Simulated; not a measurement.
# CrWN3: a trial structure relaxed

Where does this trial cell of CrWN3 go when cell and atoms are let free?

Method: DFT PBE, scalar-relativistic, plane waves, PAW.

### 1 The structure to begin with

The structure is cubic, space group Pm-3m (No. 221). Conventional cell: a = 4.075 Å, b = 4.075 Å, c = 4.075 Å, α = 90.00°, β = 90.00°, γ = 90.00°. Cr (site symmetry m-3m) is surrounded by 12 N at 2.88 Å. W (site symmetry m-3m) has 6 N at 2.04 Å in its first shell of neighbours. N (site symmetry 4/mmm) has 2 W at 2.04 Å and 4 Cr at 2.88 Å in its first shell of neighbours.

As a file:

```cif
data_structure
_symmetry_space_group_name_H-M 'Pm-3m'
_symmetry_Int_Tables_number 221
_cell_length_a 4.0751
_cell_length_b 4.0751
_cell_length_c 4.0751
_cell_angle_alpha 90.000
_cell_angle_beta 90.000
_cell_angle_gamma 90.000
_cell_volume 67.67
loop_
_atom_site_label
_atom_site_type_symbol
_atom_site_symmetry_multiplicity
_atom_site_Wyckoff_symbol
_atom_site_fract_x
_atom_site_fract_y
_atom_site_fract_z
_atom_site_occupancy
Cr1 Cr 1 a 0.00000 0.00000 0.00000 1
W1 W 1 b 0.50000 0.50000 0.50000 1
N1 N 3 c 0.50000 0.50000 0.00000 1
```

The cell is invented: species swapped into a database cell of CsPbBr3 (Pm-3m, No. 221), with Cr on the Cs sites, W on the Pb sites and N on the Br sites. Lengths come from tabulated atomic sizes and are only a guess.

### 2 Probe: one point on a coarse mesh

The input, input.yaml:

```yaml
crystal:
  lattice:
    - [4.07505914, 0.0, 0.0]
    - [0.0, 4.07505914, 0.0]
    - [0.0, 0.0, 4.07505914]
  atoms:
    - { symbol: Cr, position: [0.0, 0.0, 0.0], spin: 3.0 }
    - { symbol: W, position: [0.5, 0.5, 0.5] }
    - { symbol: "N", position: [0.5, 0.5, 0.0] }
    - { symbol: "N", position: [0.5, 0.0, 0.5] }
    - { symbol: "N", position: [0.0, 0.5, 0.5] }
basis:
  ecutwfc: 420
kpoints:
  mp_grid: { grid: [4, 4, 4] }
hamiltonian:
  xc: pbe
scf:
  occupations: { method: gaussian, width: 0.1 }
  lower_state_search: "off"
output:
  forces: true
  stress: true
  eigenvalues: true
  populations: true
magnetization:
  spin_polarized: true
```

The run is started by

```sh
$ dft run input.yaml --threads 1 --pin off --max-ram 2560MiB --backend cpu --events-out ev --progress --plain --runs-dir out
```

The program printed, cut to the lines that bear on the results:

```text
[...]
SCF converged after 16 iterations
Magnetization: 2.6811 μB (22.8406 up, 20.1594 down)
Absolute magnetization: 6.0514 μB (∫|ρ↑−ρ↓|, with the PAW one-centre terms)
Spin contamination: 1.3274 ħ² per cell (⟨S²⟩ above its minimum at these occupations)
Per-site moments (μB) at R_I (Å): [(3.8910741492846044, 1.188619555047466), (0.10993142425319342, 0.8404809476249999), (-0.4756653085638627, 0.8404809476249999), (-0.4756653085638627, 0.8404809476249999), (-0.4756653085638626, 0.8404809476249999)]
Free energy (F): -14911.496532 eV
[...]
E sigma→0 (E₀):  -14911.490353 eV
Entropy (-TS):   -0.012358 eV (-2.472 meV/atom)
Fermi energy:    10.207339 eV
[...]
  atom   2  W      0.00000000    -0.00000000     0.00000000
  atom   3  N      0.00000000    -0.00000000     0.00000000
  atom   4  N      0.00000000    -0.00000000     0.00000000
  atom   5  N      0.00000000    -0.00000000     0.00000000
[...]
--- Stress (GPa, compression-positive) ---
      -16.968904       0.000000       0.000000
        0.000000     -16.968904       0.000000
        0.000000       0.000000     -16.968904
  P = ⅓ Tr σ = -16.9689 GPa (-169.689 kbar)
--- Band table (eV; the first three rows and the last of 20) ---
[...]
--- Löwdin populations: 5 sites ---
  site symbol       q [e]    m [muB]
     0     Cr     12.9927     4.1961
     1      W     12.7111     0.2752
     2      N      5.7063    -0.6082
     3      N      5.7063    -0.6082
     4      N      5.7063    -0.6082
  spilling = 0.004123 (of n_electrons = 43.000000)
```

Run time: 2.8 s. Hardware: 1 thread of Intel Xeon Gold 6455B (Sapphire Rapids), shared host; peak memory 0.39 GiB.

Per atom:

```
atom  moment in the atom's sphere (μB)  Löwdin electrons
 Cr1                              3.89             12.99
  W2                              0.11             12.71
  N3                             -0.48              5.71
  N4                             -0.48              5.71
  N5                             -0.48              5.71
```

The Löwdin counts miss 0.18 of the 43 electrons, which the atomic orbitals do not span, so they are no charges.

From the probe: pressure -17.0 GPa, largest force 0.00 eV/Å, gap on this mesh none (metal). A cheap, loose relaxation comes first.

### 3 Rough relaxation on the coarse mesh

Edit input.yaml of step 2 so:

```diff
@@ -27 +27,6 @@
   spin_polarized: true
+relax:
+  adjacent_minimum: "off"
+  f_tol: 0.04
+  max_steps: 70
+  cell: { stress_tol: 0.4 }
```

The run is started by

```sh
$ dft run input.yaml --threads 1 --pin off --max-ram 2560MiB --backend cpu --events-out ev --progress --plain --runs-dir out
```

The program printed:

```text
Warning: RAYON_NUM_THREADS=1 ignored (pool sized by the plan → 1); use --threads N
Engine: dft, x86_64-unknown-linux-gnu
Pseudopotentials: kind: paw
Pseudopotential: Cr, paw, valence charge 14, recommended cutoff 420 eV (normal), Cr.paw
Pseudopotential: W, paw, valence charge 14, recommended cutoff 420 eV (normal), W.paw
Pseudopotential: N, paw, valence charge 5, recommended cutoff 420 eV (normal), N.paw
Functional definition: PBE
  parameter kappa = 0.804
  parameter beta = 0.06672455060314922
  exchange = pbe_x(kappa = kappa, mu = beta*pi^2/3)
  correlation = pbe_c(beta = beta)
Crystal: 5 atoms, lattice volume = 67.671 Å³
Basis set: ecut = 420 eV, 1357 PW (Γ), exchange–correlation on 60×60×60 points (8 copies of the dense FFT grid, shifted against one another)
Bands: 28, of which v1, the nominal top of the filled ones, is band 22 counted from 1 (21 counted from 0)
Symmetry: 48 space group operations
Space group: Pm-3m (ITA 221), of the structure as read, at distance tolerance 4.1e-5 Å
Magnetic group: BNS 221.92 (UNI 1594), of the structure as read, at distance tolerance 4.1e-5 Å
k-points: 10 of 64
Non-local potential: Cr, projectors of the file, l = 0: 3, l = 1: 2, l = 2: 3, l = 3: 1
Non-local potential: W, projectors of the file, l = 0: 3, l = 1: 2, l = 2: 2, l = 3: 1
Non-local potential: N, projectors of the file, l = 0: 2, l = 1: 2, l = 2: 1
PAW form: soft (Blöchl's): semilocal exchange-correlation on the pseudo side does not see the compensation charge
PAW one-centre angular grid: Cr, 590 points (default); XC on 64 Gauss nodes
PAW one-centre angular grid: W, 590 points (default); XC on 64 Gauss nodes
PAW one-centre angular grid: N, 110 points (default); XC on 64 Gauss nodes
Initial density: superposition of atomic densities (chi_scale 0.1, normalization cell, long waves kept (reshape's long-wave potential 0.04 eV rms))
Starting moments: Σ|m| = 3 μB on 1 of 5 sites
Initial wavefunctions: pseudopotential atomic-orbital guess
Functional: x = pbe(κ = 0.804, μ = 0.2195149727645171), c = pbe(β = 0.06672455060314922)
SCF iter   1: F=—  HF=-14914.508762 eV  |F-HF|=—  |Δ(HF+E_count)|=         —  Δρ=1.17e-1 (↑1.17e-1 ↓7.18e-2)  dr2=1.61e1  dr2_m=2.82e0  M=3.495 μB ∫|m|=4.839 μB  β_m=0.30  ethr=3.10e-3  ⟨swp⟩=4.8  Hψ=2031  notcnv=0
preconditioner: auto → Kerker (q_TF=auto, 2.530 Å⁻¹)  [metal: Δε(μ)=0.037 eV  Ē_g=7.457 eV  σ=0.100 eV  W_gap=0.21  n_scr=18 (ndim 8)  ℏωp=23.5 eV  f_vac=0.000  D(μ)=4.35/eV (n_scr^D=32)]
spin=Collinear: Kerker preconditioning applied to the charge; magnetization (m = ρ↑ − ρ↓) channel mixes plain (no charge-response kernel on spin).
SCF iter   2: F=—  HF=-14911.921372 eV  |F-HF|=—  |Δ(HF+E_count)|=    2.59e0  Δρ=5.09e-2 (↑4.60e-2 ↓5.09e-2)  dr2=4.38e0  dr2_m=6.46e-1  M=3.357 μB ∫|m|=4.543 μB  β_m=0.30  ethr=3.10e-3  ⟨swp⟩=2.9  Hψ=1261  notcnv=0  defer=27
SCF iter   3: F=—  HF=-14911.324482 eV  |F-HF|=—  |Δ(HF+E_count)|=   5.97e-1  Δρ=5.52e-2 (↑5.52e-2 ↓2.28e-2)  dr2=1.19e0  dr2_m=7.52e-1  M=3.031 μB ∫|m|=5.203 μB  β_m=0.30  ethr=3.10e-3  ⟨swp⟩=3.1  Hψ=1056  notcnv=0  defer=24
SCF iter   4: F=—  HF=-14911.333237 eV  |F-HF|=—  |Δ(HF+E_count)|=   8.75e-3  Δρ=2.46e-2 (↑2.46e-2 ↓1.92e-2)  dr2=1.87e-1  dr2_m=2.02e-1  M=3.002 μB ∫|m|=4.993 μB  β_m=0.30  ethr=2.76e-3  ⟨swp⟩=1.9  Hψ=741  notcnv=0  defer=23
SCF iter   5: F=—  HF=-14911.439366 eV  |F-HF|=—  |Δ(HF+E_count)|=   1.06e-1  Δρ=2.09e-2 (↑1.78e-2 ↓2.09e-2)  dr2=4.80e-1  dr2_m=1.53e-1  M=3.148 μB ∫|m|=5.073 μB  β_m=0.30  ethr=4.35e-4  ⟨swp⟩=2.2  Hψ=953  notcnv=0  defer=25
SCF iter   6: F=—  HF=-14911.420746 eV  |F-HF|=—  |Δ(HF+E_count)|=   1.86e-2  Δρ=1.21e-2 (↑9.67e-3 ↓1.21e-2)  dr2=1.57e-1  dr2_m=5.52e-2  M=2.965 μB ∫|m|=5.096 μB  β_m=0.30  ethr=4.35e-4  ⟨swp⟩=5.2  Hψ=3860  notcnv=0  defer=10
Mixer restart at iter 6: flushing history
automatic band count: the SCF goes on with 33 bands, as 28 were too few: the levels above may hold too much charge
spin-set hold released at iteration 6 (the charge has settled, or the pull on large starting moments outlasts its swing): the magnetisation degrees of freedom join the quasi-Newton model from the next iteration; the mixer history was flushed
SCF iter   7: F=—  HF=-14911.424725 eV  |F-HF|=—  |Δ(HF+E_count)|=   3.98e-3  Δρ=1.59e-2 (↑1.59e-2 ↓9.23e-3)  dr2=4.24e-2  dr2_m=9.62e-2  M=2.967 μB ∫|m|=5.332 μB  β_m=0.57  ethr=3.65e-4  ⟨swp⟩=1.8  Hψ=890  notcnv=0  defer=11
SCF iter   8: F=—  HF=-14911.452981 eV  |F-HF|=—  |Δ(HF+E_count)|=   2.83e-2  Δρ=9.91e-3 (↑4.78e-3 ↓9.91e-3)  dr2=8.49e-2  dr2_m=2.27e-2  M=2.808 μB ∫|m|=5.350 μB  β_m=0.59  ethr=9.85e-5  ⟨swp⟩=2.0  Hψ=1092  notcnv=0  defer=11
SCF iter   9: F=—  HF=-14911.481364 eV  |F-HF|=—  |Δ(HF+E_count)|=   2.84e-2  Δρ=1.28e-2 (↑1.28e-2 ↓1.99e-3)  dr2=1.17e-1  dr2_m=3.22e-2  M=2.811 μB ∫|m|=5.749 μB  β_m=0.61  ethr=9.85e-5  ⟨swp⟩=2.0  Hψ=941  notcnv=0  defer=11
SCF iter  10: F=—  HF=-14911.488244 eV  |F-HF|=—  |Δ(HF+E_count)|=   6.88e-3  Δρ=4.41e-3 (↑4.41e-3 ↓3.02e-3)  dr2=5.27e-3  dr2_m=8.00e-3  M=2.690 μB ∫|m|=5.861 μB  β_m=0.81  ethr=9.85e-5  ⟨swp⟩=1.5  Hψ=847  notcnv=0  defer=32
SCF iter  11: F=—  HF=-14911.496338 eV  |F-HF|=—  |Δ(HF+E_count)|=   8.09e-3  Δρ=2.60e-3 (↑2.60e-3 ↓7.87e-4)  dr2=8.24e-3  dr2_m=8.81e-4  M=2.650 μB ∫|m|=5.999 μB  β_m=0.78  ethr=1.23e-5  ⟨swp⟩=2.0  Hψ=1073  notcnv=0  defer=41
SCF iter  12: F=—  HF=-14911.495898 eV  |F-HF|=—  |Δ(HF+E_count)|=   4.40e-4  Δρ=1.16e-3 (↑1.16e-3 ↓3.84e-4)  dr2=1.52e-3  dr2_m=2.03e-4  M=2.663 μB ∫|m|=6.023 μB  β_m=0.89  ethr=1.23e-5  ⟨swp⟩=1.0  Hψ=625  notcnv=0  defer=54
SCF iter  13: F=—  HF=-14911.495850 eV  |F-HF|=—  |Δ(HF+E_count)|=   4.83e-5  Δρ=2.89e-4 (↑2.89e-4 ↓1.03e-4)  dr2=6.22e-5  dr2_m=1.81e-5  M=2.674 μB ∫|m|=6.037 μB  β_m=0.95  ethr=3.54e-6  ⟨swp⟩=1.0  Hψ=588  notcnv=0  defer=54
SCF iter  14: F=—  HF=-14911.496529 eV  |F-HF|=—  |Δ(HF+E_count)|=   6.79e-4  Δρ=7.49e-5 (↑7.49e-5 ↓2.62e-5)  dr2=2.95e-6  dr2_m=1.39e-6  M=2.679 μB ∫|m|=6.047 μB  β_m=0.97  ethr=1.45e-7  ⟨swp⟩=2.2  Hψ=918  notcnv=0  defer=72
iter 15 did not close the SCF: its close was put off for a magnetic moment that had not settled (scf_convergence_deferred on its scf_iter line)
SCF iter  15: F=-14911.496532 eV  HF=-14911.496532 eV  |F-HF|=2.62e-8  |Δ(HF+E_count)|=   2.42e-6  Δρ=1.34e-5 (↑1.34e-5 ↓8.34e-6)  dr2=9.68e-8  dr2_m=5.74e-8  M=2.681 μB ∫|m|=6.051 μB  β_m=0.99  ethr=2.33e-10  ⟨swp⟩=8.3  Hψ=2997  notcnv=0
iter 16 did not close the SCF: its close was put off until two iterations running show no level that it waits for move by more than its bar (scf_convergence_deferred on its scf_iter line)
SCF iter  16: F=-14911.496532 eV  HF=-14911.496532 eV  |F-HF|=6.79e-9  |Δ(HF+E_count)|=   9.67e-8  Δρ=3.37e-6 (↑1.77e-6 ↓3.37e-6)  dr2=1.15e-8  dr2_m=2.32e-9  M=2.681 μB ∫|m|=6.051 μB  β_m=0.99  ethr=2.25e-10  ⟨swp⟩=2.6  Hψ=2024  notcnv=0
SCF iter  17: F=-14911.496532 eV  HF=-14911.496532 eV  |F-HF|=1.64e-9  |Δ(HF+E_count)|=   1.82e-9  Δρ=1.68e-6 (↑1.68e-6 ↓1.05e-6)  dr2=2.65e-9  dr2_m=6.90e-10  M=2.681 μB ∫|m|=6.051 μB  ethr=2.66e-11  ⟨swp⟩=1.8  Hψ=1723  notcnv=0
SCF 1 converged in 17 iterations: F = -14911.496532 eV  dr2 = 2.65e-9
relax step   1: F+E_penalty+E_count = -14911.49653163 eV  Δ(F+E_penalty+E_count) = +0.000e0 eV  max|allowed force component| = 3.871e-29 eV/Å  Δτ_max = 0.0000 Å  P = -16.969 GPa  Ω = 67.671 Å³  (17 SCF iters, dr2 threshold 1.00e-7 eV, accepted)
[... 20 lines left out ...]
relax step   2: F+E_penalty+E_count = -14911.83174416 eV  Δ(F+E_penalty+E_count) = -3.352e-1 eV  max|allowed force component| = 1.325e-29 eV/Å  Δτ_max = 0.0000 Å  P = +7.128 GPa  Ω = 59.659 Å³  energy of the carried Pulay correction = +2.271e-2 eV  (11 SCF iters, dr2 threshold 5.00e-7 eV, accepted)
[... 21 lines left out ...]
relax step   3: F+E_penalty+E_count = -14911.86500120 eV  Δ(F+E_penalty+E_count) = -3.326e-2 eV  max|allowed force component| = 3.387e-29 eV/Å  Δτ_max = 0.0000 Å  P = -1.020 GPa  Ω = 61.824 Å³  energy of the carried Pulay correction = +1.630e-2 eV  (11 SCF iters, dr2 threshold 5.00e-7 eV, accepted)
[... 12 lines left out ...]
relax step   4: F+E_penalty+E_count = -14911.86677898 eV  Δ(F+E_penalty+E_count) = -1.778e-3 eV  max|allowed force component| = 2.787e-30 eV/Å  Δτ_max = 0.0000 Å  P = -0.014 GPa  Ω = 61.535 Å³  energy of the carried Pulay correction = +1.714e-2 eV  (7 SCF iters, dr2 threshold 5.00e-7 eV, accepted)
[... 12 lines left out ...]
relax step   5: F+E_penalty+E_count = -14911.85573851 eV  Δ(F+E_penalty+E_count) = +1.104e-2 eV  max|allowed force component| = 6.041e-30 eV/Å  Δτ_max = 0.0000 Å  P = -0.313 GPa  Ω = 61.535 Å³  stress off target by 3.13e-1 GPa  SCF on the basis re-selected at this cell (its energy is not comparable with the rows above)  (6 SCF iters)
basis re-selected at this cell: Δ(F+E_penalty+E_count) = +1.104e-2 eV, ΔP = -0.299 GPa vs the last step (what re-selecting the basis moved, of the pressure what is left beyond the Pulay correction that the steps carried, after the strain that the cell walked since its last selection, with what the two solves' SCF thresholds leave and, on support functions, any second-order correction that the steps lacked; it is no measure of the basis error at this ecutwfc). The dense FFT grid was sized anew with the basis: this SCF ran on 27×27×27 points, the steps before it on 30×30×30, so part of this shift can come from that change (see relax.cell in the input reference). This SCF's stress stands 3.13e-1 GPa from its target on what of the cell is left free (relax.cell.stress_tol is 4.00e-1 GPa) and its largest allowed force component is 6.04e-30 eV/Å (relax.f_tol is 4.00e-2 eV/Å): within both
SCF converged after 6 iterations
Magnetization: 2.6602 μB (22.8301 up, 20.1699 down)
Absolute magnetization: 5.6627 μB (∫|ρ↑−ρ↓|, with the PAW one-centre terms)
Spin contamination: 1.1834 ħ² per cell (⟨S²⟩ above its minimum at these occupations)
Per-site moments (μB) at R_I (Å): [(3.76143509200454, 1.1515498118674703), (0.06484966310361472, 0.8142686808455812), (-0.4166229640828349, 0.8142686808455812), (-0.4166229640828348, 0.8142686808455812), (-0.4166229640828343, 0.8142686808455812)]
Free energy (F): -14911.855739 eV
Harris-Foulkes:  -14911.855739 eV  (|F-HF|=4.55e-10)
Internal energy: -14911.843816 eV  (E = F + TS)
E sigma→0 (E₀):  -14911.849777 eV
Entropy (-TS):   -0.011922 eV (-2.384 meV/atom)
Fermi energy:    11.705620 eV
--- Per-component energies (eV) ---
  E_band       = -420.492293
  E_kinetic    = 1173.005391
  E_local      = -3078.671789  (includes V_loc(G=0)·N_el)
  E_nonlocal   = 222.422122
  E_hartree    = 1163.390298
  E_xc         = -580.594746
  E_vxc        = -637.258534  (∫ρ·V_xc dr)
  E_paw        = -10142.693316  (= ΣΔE_a)
  E_vpaw       = -426.769360  (= ΣTr[D̂ρ^β])
  E_aug_tail   = 0.000500  (compensation charges beyond the density's cutoff)
  E_ewald      = -3668.702277
  E_smearing   = -0.011922  (= −TS)
  E_closure    = 0.000000  (closes the sum)
  Σ components = -14911.855739   (vs F -14911.855739, Δ=0.00e0)
--- Forces (eV/Å), atoms counted from 1 ---
  atom   1  Cr    -0.00000000     0.00000000     0.00000000
  atom   2  W      0.00000000    -0.00000000     0.00000000
  atom   3  N      0.00000000    -0.00000000    -0.00000000
  atom   4  N      0.00000000    -0.00000000    -0.00000000
  atom   5  N      0.00000000    -0.00000000     0.00000000
  max |Σ_I F_I| component: 3.55e-30 eV/Å
--- Stress (GPa, compression-positive) ---
       -0.312528      -0.000000      -0.000000
       -0.000000      -0.312528      -0.000000
       -0.000000      -0.000000      -0.312528
  P = ⅓ Tr σ = -0.3125 GPa (-3.125 kbar)
--- Band table (eV; the first three rows and the last of 20) ---
  k-point 0 ↑: bands = ["-62.7742", "-61.0500", "-32.4206", "-32.4206", "-32.4206", "-27.0955", "-27.0955", "-27.0955", "-3.7414", "-1.9862", "-1.9862", "8.3654", "8.3654", "8.3654", "10.2725", "10.2725", "10.2725", "10.4266", "10.4266", "11.0449", "11.0449", "11.0449", "11.6640", "11.6640", "11.6640", "12.0231", "12.0231", "12.0231", "13.3303", "17.2272", "17.2272", "22.2661", "22.2661"]
[... 3 lines left out ...]
--- Relaxed structure (4 steps of the walk, 4 accepted, 1 SCFs on fresh bases) ---
  F+E_penalty+E_count = -14911.85573851 eV   max|allowed force component| = 6.041e-30 eV/Å   (the final SCF, on the basis selected at the relaxed cell)
  cell:  # Å, volume = 61.5349 Å³
    - [3.9479693616755456, -1.5407439555097887e-33, 4.8148248609680905e-34]
    - [-1.5407439555097887e-33, 3.9479693616755456, 0.0]
    - [4.8148248609680905e-34, 0.0, 3.9479693616755456]
  atoms:
    - { symbol: Cr, position: [-2.0164863413622715e-34, 1.055996875540655e-35, 1.1027659679321059e-35] }
    - { symbol: W, position: [0.5, 0.5, 0.5] }
    - { symbol: N, position: [0.5, 0.5, -1.7723024484621176e-36] }
    - { symbol: N, position: [0.5, -2.8553761669548323e-36, 0.5] }
    - { symbol: N, position: [3.465835899212733e-35, 0.5, 0.5] }
--- Löwdin populations: 5 sites ---
  site symbol       q [e]    m [muB]
     0     Cr     12.9826     4.0698
     1      W     12.7268     0.1826
     2      N      5.7063    -0.5401
     3      N      5.7063    -0.5401
     4      N      5.7063    -0.5401
  spilling = 0.003996 (of n_electrons = 43.000000)
```

Run time: 10 s. Hardware: 1 thread of Intel Xeon Gold 6455B (Sapphire Rapids), shared host; peak memory 0.4 GiB.

Relaxation path:

| step | energy from step 1 (eV/cell) | largest force component (eV/Å) | pressure (GPa) | volume (Å³) |
| --- | --- | --- | --- | --- |
| 1 | 0.0000 | 0.0000 | -16.97 | 67.67 |
| 2 | -0.3352 | 0.0000 | 7.13 | 59.66 |
| 3 | -0.3685 | 0.0000 | -1.02 | 61.82 |
| 4 | -0.3702 | 0.0000 | -0.01 | 61.53 |
| 5 | -0.3592 | 0.0000 | -0.31 | 61.53 |

Step 1 is the start. Step 5 repeats the geometry before it on a plane-wave basis chosen anew for that cell, so its energy need not be comparable with the rows above.

|  | before | after | change |
| --- | --- | --- | --- |
| a (Å) | 4.075 | 3.948 | -3.1 % |
| b (Å) | 4.075 | 3.948 | -3.1 % |
| c (Å) | 4.075 | 3.948 | -3.1 % |
| volume (Å³/atom) | 13.53 | 12.31 | -9.1 % |
| shortest distance (Å) | 2.038 | 1.974 | -3.1 % |
| space group (0.01 Å) | Pm-3m | Pm-3m | same |

The run keeps the 48 symmetry operations of the start, so it could not have lowered the symmetry.

Per atom:

```
atom  moment in the atom's sphere (μB)  Löwdin electrons
 Cr1                              3.76             12.98
  W2                              0.06             12.73
  N3                             -0.42              5.71
  N4                             -0.42              5.71
  N5                             -0.42              5.71
```

The Löwdin counts miss 0.17 of the 43 electrons, which the atomic orbitals do not span, so they are no charges.

(Part 1 of 3 ends here.)
